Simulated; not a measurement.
# YAl3: one candidate structure, part 2 of 2

Aim: relax YAl3 from this start, structure listed in a database for this formula (P6_3/mmc, No. 194), and see where it ends.

DFT PBE, scalar-relativistic, plane waves, PAW.

## Step 4: Relaxing cell and atoms

Input file input.yaml:

```yaml
crystal:
  lattice:
    - [6.3088938594, 0.0, 0.0]
    - [-3.1544469297, 5.463662352, 0.0]
    - [0.0, 0.0, 4.5576147854]
  atoms:
    - { symbol: "Y", position: [0.3333333333, 0.6666666667, 0.75] }
    - { symbol: "Y", position: [0.6666666667, 0.3333333333, 0.25] }
    - { symbol: Al, position: [0.1491883946, 0.2983767892, 0.25] }
    - { symbol: Al, position: [0.7016232108, 0.8508116054, 0.25] }
    - { symbol: Al, position: [0.1491883946, 0.8508116054, 0.25] }
    - { symbol: Al, position: [0.8508116054, 0.7016232108, 0.75] }
    - { symbol: Al, position: [0.2983767892, 0.1491883946, 0.75] }
    - { symbol: Al, position: [0.8508116054, 0.1491883946, 0.75] }
basis:
  ecutwfc: 420
kpoints:
  mp_grid: { grid: [6, 6, 8] }
hamiltonian:
  xc: pbe
scf:
  occupations: { method: gaussian, width: 0.1 }
output:
  forces: true
  stress: true
  eigenvalues: true
relax:
  adjacent_minimum: "off"
  f_tol: 0.01
  max_steps: 80
  cell: { stress_tol: 0.05 }
```

Started as:

```console
> dft run input.yaml --threads 1 --pin off --max-ram 2560MiB --backend cpu --events-out ev --progress --plain --runs-dir out
```

The log of the run:

```text
Warning: RAYON_NUM_THREADS=1 ignored (pool sized by the plan → 1); use --threads N
Engine: dft, aarch64-unknown-linux-gnu
Pseudopotentials: kind: paw
Pseudopotential: Y, paw, valence charge 11, recommended cutoff 420 eV (normal), Y.paw
Pseudopotential: Al, paw, valence charge 3, recommended cutoff 420 eV (normal), Al.paw
Functional definition: PBE
  parameter kappa = 0.804
  parameter beta = 0.06672455060314922
  exchange = pbe_x(kappa = kappa, mu = beta*pi^2/3)
  correlation = pbe_c(beta = beta)
Crystal: 8 atoms, lattice volume = 157.099 Å³
Basis set: ecut = 420 eV, 3051 PW (Γ), exchange–correlation on 90×90×64 points (8 copies of the dense FFT grid, shifted against one another)
Bands: 28, of which v1, the nominal top of the filled ones, is band 20 counted from 1 (19 counted from 0)
Symmetry: 24 space group operations
Space group: P63/mmc (ITA 194), of the structure as read, at distance tolerance 5.4e-5 Å
k-points: 35 of 288
Non-local potential: Y, projectors of the file, l = 0: 3, l = 1: 2, l = 2: 2, l = 3: 1
Non-local potential: Al, projectors of the file, l = 0: 2, l = 1: 2, l = 2: 1
PAW form: soft (Blöchl's): semilocal exchange-correlation on the pseudo side does not see the compensation charge
PAW one-centre angular grid: Y, 590 points (default); XC on 64 Gauss nodes
PAW one-centre angular grid: Al, 110 points (default); XC on 64 Gauss nodes
Initial density: superposition of atomic densities (neutral atoms: chi_scale 0, normalization atom), corrected by the library's trained network
Initial wavefunctions: pseudopotential atomic-orbital guess
Functional: x = pbe(κ = 0.804, μ = 0.2195149727645171), c = pbe(β = 0.06672455060314922)
SCF iter   1: F=—  HF=-10925.877361 eV  |F-HF|=—  |Δ(HF+E_count)|=         —  Δρ=1.34e-3  dr2=7.00e-3  ethr=1.77e-3  ⟨swp⟩=6.4  Hψ=4795  notcnv=0
preconditioner: auto → Kerker (q_TF=auto, 2.172 Å⁻¹)  [metal: Δε(μ)=0.069 eV  Ē_g=5.572 eV  σ=0.100 eV  W_gap=0.38  n_scr=26 (ndim 8)  ℏωp=14.5 eV  f_vac=0.000  D(μ)=2.30/eV (n_scr^D=8)]
SCF iter   2: F=—  HF=-10925.877164 eV  |F-HF|=—  |Δ(HF+E_count)|=   1.97e-4  Δρ=8.69e-4  dr2=3.53e-3  ethr=1.75e-5  ⟨swp⟩=1.7  Hψ=1363  notcnv=0
SCF iter   3: F=—  HF=-10925.876666 eV  |F-HF|=—  |Δ(HF+E_count)|=   4.98e-4  Δρ=2.07e-4  dr2=2.84e-4  ethr=8.83e-6  ⟨swp⟩=2.0  Hψ=1264  notcnv=0
SCF iter   4: F=—  HF=-10925.876607 eV  |F-HF|=—  |Δ(HF+E_count)|=   5.84e-5  Δρ=7.28e-5  dr2=1.99e-5  ethr=7.11e-7  ⟨swp⟩=2.1  Hψ=1205  notcnv=0
SCF iter   5: F=—  HF=-10925.876740 eV  |F-HF|=—  |Δ(HF+E_count)|=   1.33e-4  Δρ=2.02e-5  dr2=2.24e-6  ethr=4.99e-8  ⟨swp⟩=2.4  Hψ=1207  notcnv=0
SCF iter   6: F=-10925.876740 eV  HF=-10925.876740 eV  |F-HF|=4.13e-8  |Δ(HF+E_count)|=   4.64e-7  Δρ=3.33e-6  dr2=5.62e-8  ethr=2.50e-10  ⟨swp⟩=7.4  Hψ=4623  notcnv=0
SCF 1 converged in 6 iterations: F = -10925.876740 eV  dr2 = 5.62e-8
relax step   1: F+E_penalty+E_count = -10925.87673998 eV  Δ(F+E_penalty+E_count) = +0.000e0 eV  max|allowed force component| = 2.736e-1 eV/Å  Δτ_max = 0.0000 Å  P = +0.132 GPa  Ω = 157.099 Å³  (6 SCF iters, dr2 threshold 1.00e-7 eV, accepted)
Crystal: 8 atoms, lattice volume = 159.265 Å³
Basis set: ecut = 420 eV, 3087 PW (Γ), exchange–correlation on 90×90×64 points (8 copies of the dense FFT grid, shifted against one another)
Initial density: handed on by an earlier stage of this run
Initial wavefunctions: those handed on with the density
iter 1 solved again at ethr=1.94e-4 eV; its pass at ethr=3.10e-3 eV (dr2=7.78e-2 eV) is discarded
SCF iter   1: F=—  HF=-10925.886318 eV  |F-HF|=—  |Δ(HF+E_count)|=         —  Δρ=3.31e-3  dr2=8.07e-2  ethr=1.94e-4  ⟨swp⟩=1.0  Hψ=5598  notcnv=0
preconditioner: auto → Kerker (q_TF=auto, 2.167 Å⁻¹)  [metal: Δε(μ)=0.060 eV  Ē_g=5.586 eV  σ=0.100 eV  W_gap=0.33  n_scr=26 (ndim 8)  ℏωp=14.4 eV  f_vac=0.000  D(μ)=2.77/eV (n_scr^D=8)]
SCF iter   2: F=—  HF=-10925.873495 eV  |F-HF|=—  |Δ(HF+E_count)|=   1.28e-2  Δρ=1.95e-3  dr2=2.75e-2  ethr=1.94e-4  ⟨swp⟩=1.1  Hψ=982  notcnv=0
SCF iter   3: F=—  HF=-10925.867020 eV  |F-HF|=—  |Δ(HF+E_count)|=   6.48e-3  Δρ=2.45e-4  dr2=1.41e-4  ethr=6.87e-5  ⟨swp⟩=2.0  Hψ=1311  notcnv=0
SCF iter   4: F=—  HF=-10925.867057 eV  |F-HF|=—  |Δ(HF+E_count)|=   3.75e-5  Δρ=5.66e-5  dr2=7.07e-6  ethr=3.53e-7  ⟨swp⟩=2.4  Hψ=1509  notcnv=0
SCF iter   5: F=-10925.867057 eV  HF=-10925.867057 eV  |F-HF|=1.09e-7  |Δ(HF+E_count)|=   5.66e-7  Δρ=9.34e-6  dr2=2.29e-7  ethr=2.00e-9  ⟨swp⟩=7.3  Hψ=4411  notcnv=0
SCF 2 converged in 5 iterations: F = -10925.867057 eV  dr2 = 2.29e-7
relax step   2: F+E_penalty+E_count = -10925.86705659 eV  Δ(F+E_penalty+E_count) = +9.683e-3 eV  max|allowed force component| = 2.993e-1 eV/Å  Δτ_max = 0.0517 Å  P = -0.396 GPa  Ω = 159.265 Å³  energy of the carried Pulay correction = -6.206e-4 eV  (5 SCF iters, dr2 threshold 8.00e-7 eV, rejected (line search))
Crystal: 8 atoms, lattice volume = 157.958 Å³
Basis set: ecut = 420 eV, 3075 PW (Γ), exchange–correlation on 90×90×64 points (8 copies of the dense FFT grid, shifted against one another)
iter 1 solved again at ethr=5.67e-5 eV; its pass at ethr=3.10e-3 eV (dr2=2.27e-2 eV) is discarded
SCF iter   1: F=—  HF=-10925.913866 eV  |F-HF|=—  |Δ(HF+E_count)|=         —  Δρ=1.77e-3  dr2=2.26e-2  ethr=5.67e-5  ⟨swp⟩=1.0  Hψ=5358  notcnv=0
preconditioner: auto → Kerker (q_TF=auto, 2.170 Å⁻¹)  [metal: Δε(μ)=0.070 eV  Ē_g=5.546 eV  σ=0.100 eV  W_gap=0.38  n_scr=26 (ndim 8)  ℏωp=14.5 eV  f_vac=0.000  D(μ)=2.24/eV (n_scr^D=8)]
SCF iter   2: F=—  HF=-10925.910290 eV  |F-HF|=—  |Δ(HF+E_count)|=   3.58e-3  Δρ=1.04e-3  dr2=7.69e-3  ethr=5.64e-5  ⟨swp⟩=1.0  Hψ=981  notcnv=0
SCF iter   3: F=—  HF=-10925.908462 eV  |F-HF|=—  |Δ(HF+E_count)|=   1.83e-3  Δρ=1.25e-4  dr2=3.80e-5  ethr=1.92e-5  ⟨swp⟩=2.0  Hψ=1307  notcnv=0
SCF iter   4: F=—  HF=-10925.908560 eV  |F-HF|=—  |Δ(HF+E_count)|=   9.79e-5  Δρ=3.18e-5  dr2=2.00e-6  ethr=9.50e-8  ⟨swp⟩=2.3  Hψ=1456  notcnv=0
SCF iter   5: F=—  HF=-10925.908561 eV  |F-HF|=—  |Δ(HF+E_count)|=   6.80e-7  Δρ=5.07e-6  dr2=5.38e-8  ethr=4.99e-9  ⟨swp⟩=2.6  Hψ=1578  notcnv=0
SCF iter   6: F=—  HF=-10925.908561 eV  |F-HF|=—  |Δ(HF+E_count)|=   7.88e-9  Δρ=6.13e-7  dr2=5.89e-10  ethr=1.34e-10  ⟨swp⟩=2.3  Hψ=1428  notcnv=0
SCF iter   7: F=-10925.908561 eV  HF=-10925.908561 eV  |F-HF|=0.00e0  |Δ(HF+E_count)|=  2.18e-11  Δρ=1.17e-7  dr2=1.85e-11  ethr=1.00e-12  ⟨swp⟩=5.4  Hψ=3715  notcnv=0
the search or the solves at the SCF's close seem to have found levels that the self-consistency loop had missed (the run counts 1). By its estimate they hold under 1e-12 electrons; where the run keeps them, the occupations were computed again with them
SCF 3 converged in 7 iterations: F = -10925.908561 eV  dr2 = 1.85e-11
relax step   3: F+E_penalty+E_count = -10925.90856096 eV  Δ(F+E_penalty+E_count) = -3.182e-2 eV  max|allowed force component| = 1.468e-2 eV/Å  Δτ_max = 0.0244 Å  P = -0.115 GPa  Ω = 157.958 Å³  energy of the carried Pulay correction = -2.471e-4 eV  (7 SCF iters, accepted)
Crystal: 8 atoms, lattice volume = 157.777 Å³
iter 1 solved again at ethr=3.41e-7 eV; its pass at ethr=3.10e-3 eV (dr2=1.37e-4 eV) is discarded
SCF iter   1: F=—  HF=-10925.908735 eV  |F-HF|=—  |Δ(HF+E_count)|=         —  Δρ=1.38e-4  dr2=1.46e-4  ethr=3.41e-7  ⟨swp⟩=2.0  Hψ=5037  notcnv=0
preconditioner: auto → Resta (q_TF=auto, 2.171 Å⁻¹)  ε∞=7.8  [insulator: Δε(μ)=0.101 eV  Ē_g=5.570 eV  σ=0.100 eV  W_gap=0.52  n_scr=26 (ndim 8)  ℏωp=14.5 eV  f_vac=0.000  D(μ)=2.23/eV (n_scr^D=8)  ε∞_Penn≈7.8]
SCF iter   2: F=—  HF=-10925.908705 eV  |F-HF|=—  |Δ(HF+E_count)|=   3.01e-5  Δρ=6.03e-5  dr2=2.14e-5  ethr=3.41e-7  ⟨swp⟩=2.2  Hψ=1226  notcnv=0
SCF iter   3: F=—  HF=-10925.908805 eV  |F-HF|=—  |Δ(HF+E_count)|=   1.00e-4  Δρ=1.58e-5  dr2=5.58e-7  ethr=5.35e-8  ⟨swp⟩=2.0  Hψ=1293  notcnv=0
SCF iter   4: F=-10925.908805 eV  HF=-10925.908805 eV  |F-HF|=9.86e-9  |Δ(HF+E_count)|=   9.46e-8  Δρ=3.21e-6  dr2=2.33e-8  ethr=2.29e-10  ⟨swp⟩=5.2  Hψ=3596  notcnv=0
SCF 4 converged in 4 iterations: F = -10925.908805 eV  dr2 = 2.33e-8
relax step   4: F+E_penalty+E_count = -10925.90880507 eV  Δ(F+E_penalty+E_count) = -2.441e-4 eV  max|allowed force component| = 7.177e-4 eV/Å  Δτ_max = 0.0021 Å  P = +0.012 GPa  Ω = 157.777 Å³  energy of the carried Pulay correction = -1.951e-4 eV  (4 SCF iters, dr2 threshold 9.17e-8 eV, accepted)
Initial wavefunctions: pseudopotential atomic-orbital guess (no wavefunctions were taken with the density)
iter 1 solved again at ethr=4.37e-7 eV; its pass at ethr=3.10e-3 eV (dr2=1.75e-4 eV) is discarded
SCF iter   1: F=—  HF=-10925.908911 eV  |F-HF|=—  |Δ(HF+E_count)|=         —  Δρ=9.56e-6  dr2=3.22e-8  ethr=4.37e-7  ⟨swp⟩=3.0  Hψ=7005  notcnv=0
eigensolver tolerance schedule: the retry pair's looser diagonalisation over-reported the residual by 5428.16 of it (diagonalisation noise at 3.26 of the residual, at the tolerance the schedule requests for it); recorded, not acted on — ethr = c·dr2/N_el stays at c = 1.0e-1
preconditioner: auto → Resta (q_TF=auto, 2.171 Å⁻¹)  ε∞=7.8  [insulator: Δε(μ)=0.099 eV  Ē_g=5.569 eV  σ=0.100 eV  W_gap=0.51  n_scr=26 (ndim 8)  ℏωp=14.5 eV  f_vac=0.000  D(μ)=2.23/eV (n_scr^D=8)  ε∞_Penn≈7.8]
SCF iter   2: F=—  HF=-10925.909018 eV  |F-HF|=—  |Δ(HF+E_count)|=   1.07e-4  Δρ=5.35e-6  dr2=1.14e-8  ethr=8.05e-11  ⟨swp⟩=2.9  Hψ=1872  notcnv=0
SCF iter   3: F=—  HF=-10925.909018 eV  |F-HF|=—  |Δ(HF+E_count)|=   5.18e-8  Δρ=9.11e-7  dr2=9.88e-10  ethr=2.86e-11  ⟨swp⟩=2.1  Hψ=1331  notcnv=0
SCF iter   4: F=—  HF=-10925.909018 eV  |F-HF|=—  |Δ(HF+E_count)|=  8.09e-10  Δρ=2.55e-7  dr2=9.81e-11  ethr=2.47e-12  ⟨swp⟩=2.3  Hψ=1417  notcnv=0
SCF iter   5: F=-10925.909018 eV  HF=-10925.909018 eV  |F-HF|=7.28e-12  |Δ(HF+E_count)|=  2.36e-11  Δρ=1.10e-7  dr2=1.25e-11  ethr=1.00e-12  ⟨swp⟩=4.3  Hψ=3077  notcnv=0
SCF 5 converged in 5 iterations: F = -10925.909018 eV  dr2 = 1.25e-11
relax step   5: F+E_penalty+E_count = -10925.90901810 eV  Δ(F+E_penalty+E_count) = -2.130e-4 eV  max|allowed force component| = 6.542e-4 eV/Å  Δτ_max = 0.0000 Å  P = +0.014 GPa  Ω = 157.777 Å³  stress off target by 3.15e-2 GPa  SCF on the basis re-selected at this cell (its energy is not comparable with the rows above)  (5 SCF iters)
basis re-selected at this cell: Δ(F+E_penalty+E_count) = -2.130e-4 eV, ΔP = +0.002 GPa vs the last step (what re-selecting the basis moved, of the pressure what is left beyond the Pulay correction that the steps carried, after the strain that the cell walked since its last selection, with what the two solves' SCF thresholds leave and, on support functions, any second-order correction that the steps lacked; it is no measure of the basis error at this ecutwfc). This SCF's stress stands 3.15e-2 GPa from its target on what of the cell is left free (relax.cell.stress_tol is 5.00e-2 GPa) and its largest allowed force component is 6.54e-4 eV/Å (relax.f_tol is 1.00e-2 eV/Å): within both
SCF converged after 5 iterations
Free energy (F): -10925.909018 eV
Harris-Foulkes:  -10925.909018 eV  (|F-HF|=7.28e-12)
Internal energy: -10925.897880 eV  (E = F + TS)
E sigma→0 (E₀):  -10925.903449 eV
Entropy (-TS):   -0.011138 eV (-1.392 meV/atom)
Fermi energy:    8.624794 eV
--- Per-component energies (eV) ---
  E_band       = -173.524324
  E_kinetic    = 747.983349
  E_local      = -1372.232998  (includes V_loc(G=0)·N_el)
  E_nonlocal   = 162.834367
  E_hartree    = 495.009957
  E_xc         = -585.877095
  E_vxc        = -573.065952  (∫ρ·V_xc dr)
  E_paw        = -8455.581955  (= ΣΔE_a)
  E_vpaw       = -129.063032  (= ΣTr[D̂ρ^β])
  E_aug_tail   = -0.000007  (compensation charges beyond the density's cutoff)
  E_ewald      = -1918.033498
  E_smearing   = -0.011138  (= −TS)
  E_closure    = -0.000000  (closes the sum)
  Σ components = -10925.909018   (vs F -10925.909018, Δ=0.00e0)
--- Forces (eV/Å), atoms counted from 1 ---
  atom   1  Y      0.00000000     0.00000000    -0.00000000
  atom   2  Y     -0.00000000    -0.00000000     0.00000000
  atom   3  Al     0.00000000     0.00065415     0.00000000
  atom   4  Al    -0.00056651    -0.00032708     0.00000000
  atom   5  Al     0.00056651    -0.00032708    -0.00000000
  atom   6  Al    -0.00000000    -0.00065415     0.00000000
  atom   7  Al     0.00056651     0.00032708    -0.00000000
  atom   8  Al    -0.00056651     0.00032708     0.00000000
  max |Σ_I F_I| component: 2.09e-17 eV/Å
--- Stress (GPa, compression-positive) ---
        0.005100      -0.000000       0.000000
       -0.000000       0.005100       0.000000
        0.000000       0.000000       0.031518
  P = ⅓ Tr σ = 0.0139 GPa (0.139 kbar)
--- Band table (eV; the first three rows and the last of 35) ---
  k-point 0: bands = ["-33.5346", "-33.5280", "-13.6316", "-13.6316", "-13.6313", "-13.5907", "-13.5785", "-13.5785", "-0.9001", "3.0808", "3.0808", "4.5138", "4.9226", "5.5392", "5.5392", "5.7986", "7.2086", "8.2922", "8.2922", "8.6797", "8.6797", "9.3240", "9.3240", "10.1210", "10.9057", "10.9057", "11.7872", "12.1979"]
  k-point 1: bands = ["-33.5342", "-33.5281", "-13.6348", "-13.6290", "-13.6290", "-13.5974", "-13.5799", "-13.5799", "-0.7841", "3.1703", "3.1703", "4.1471", "4.6449", "5.5432", "5.5432", "6.0131", "7.5947", "7.5947", "8.0218", "8.2891", "8.2891", "9.9632", "9.9632", "10.2238", "11.0331", "11.3692", "11.3692", "12.2950"]
  k-point 2: bands = ["-33.5332", "-33.5286", "-13.6427", "-13.6219", "-13.6219", "-13.6142", "-13.5843", "-13.5843", "-0.4399", "2.9559", "3.4366", "3.4366", "5.0243", "5.4879", "5.4879", "6.3904", "6.7393", "6.7393", "7.6149", "7.6149", "9.2653", "10.3042", "10.5059", "10.6969", "10.6969", "12.0171", "12.0171", "12.5863"]
  k-point 34: bands = ["-33.5304", "-33.5304", "-13.6648", "-13.6648", "-13.6031", "-13.6031", "-13.5832", "-13.5832", "1.3874", "1.3874", "3.4822", "3.4822", "3.6236", "3.6236", "6.6939", "6.6939", "7.2819", "7.2819", "8.1354", "8.1354", "9.7183", "9.7183", "10.5564", "10.5564", "11.1030", "11.1030", "11.4113", "11.4113"]
--- Relaxed structure (4 steps of the walk, 3 accepted, 1 SCFs on fresh bases) ---
  F+E_penalty+E_count = -10925.90901810 eV   max|allowed force component| = 6.542e-4 eV/Å   (the final SCF, on the basis selected at the relaxed cell)
  cell:  # Å, volume = 157.7770 Å³
    - [6.29571824865387, 0.0, 0.0]
    - [-3.147859124326935, 5.452251938403527, 0.0]
    - [0.0, 0.0, 4.596450762624358]
  atoms:
    - { symbol: Y, position: [0.3333333333333333, 0.6666666666666667, 0.7500000000000001] }
    - { symbol: Y, position: [0.6666666666666666, 0.3333333333333333, 0.25] }
    - { symbol: Al, position: [0.14676285070740883, 0.29352570141481765, 0.25] }
    - { symbol: Al, position: [0.7064742985851822, 0.8532371492925911, 0.25] }
    - { symbol: Al, position: [0.1467628507074088, 0.8532371492925911, 0.25] }
    - { symbol: Al, position: [0.8532371492925912, 0.7064742985851824, 0.7500000000000001] }
    - { symbol: Al, position: [0.2935257014148176, 0.14676285070740883, 0.7500000000000001] }
    - { symbol: Al, position: [0.8532371492925911, 0.14676285070740883, 0.7500000000000001] }
```

Run time: 49 s. Hardware: 1 thread of Arm Neoverse V1, shared host; peak memory 0.45 GiB.

Relaxation path:

```
step  E - E(step 1) (eV/cell)  largest force component (eV/Å)  pressure (GPa)  volume (Å³)
   1                   0.0000                          0.2736            0.13       157.10
   2                   0.0097                          0.2993           -0.40       159.26
   3                  -0.0318                          0.0147           -0.11       157.96
   4                  -0.0321                          0.0007            0.01       157.78
   5                  -0.0323                          0.0007            0.01       157.78
```

Step 1 is the start. Step 5 repeats the geometry before it on a plane-wave basis chosen anew for that cell, so its energy need not be comparable with the rows above. Step 2 was tried and not accepted.

|  | before | after | change |
| --- | --- | --- | --- |
| a (Å) | 6.309 | 6.296 | -0.2 % |
| b (Å) | 6.309 | 6.296 | -0.2 % |
| c (Å) | 4.558 | 4.596 | +0.9 % |
| volume (Å³/atom) | 19.64 | 19.72 | +0.4 % |
| shortest distance (Å) | 2.802 | 2.772 | -1.1 % |
| space group (0.01 Å) | P6_3/mmc | P6_3/mmc | same |

The run keeps the 24 symmetry operations of the start, so it could not have lowered the symmetry.

## Step 5: Results

This closing draws on all 2 parts. Changes of volume or cell count from the first structure of part 1.

Formation energies count from the elements, computed with the same settings in runs not shown here.

```
                          quantity                                                                       value
                              cell  a = 6.296 Å, b = 6.296 Å, c = 4.596 Å, α = 90.00°, β = 90.00°, γ = 120.00°
                       space group                                                          P6_3/mmc (No. 194)
                            volume                                                               19.72 Å³/atom
                   gap on the mesh                                                                none (metal)
formation energy from the elements                                                              -0.443 eV/atom
```

The space group stayed P6_3/mmc, and from the first guess the volume went from 19.53 to 19.72 Å³/atom. With -0.44 eV/atom it lies under the elements, which doesn't yet make it stable against other compounds of them.
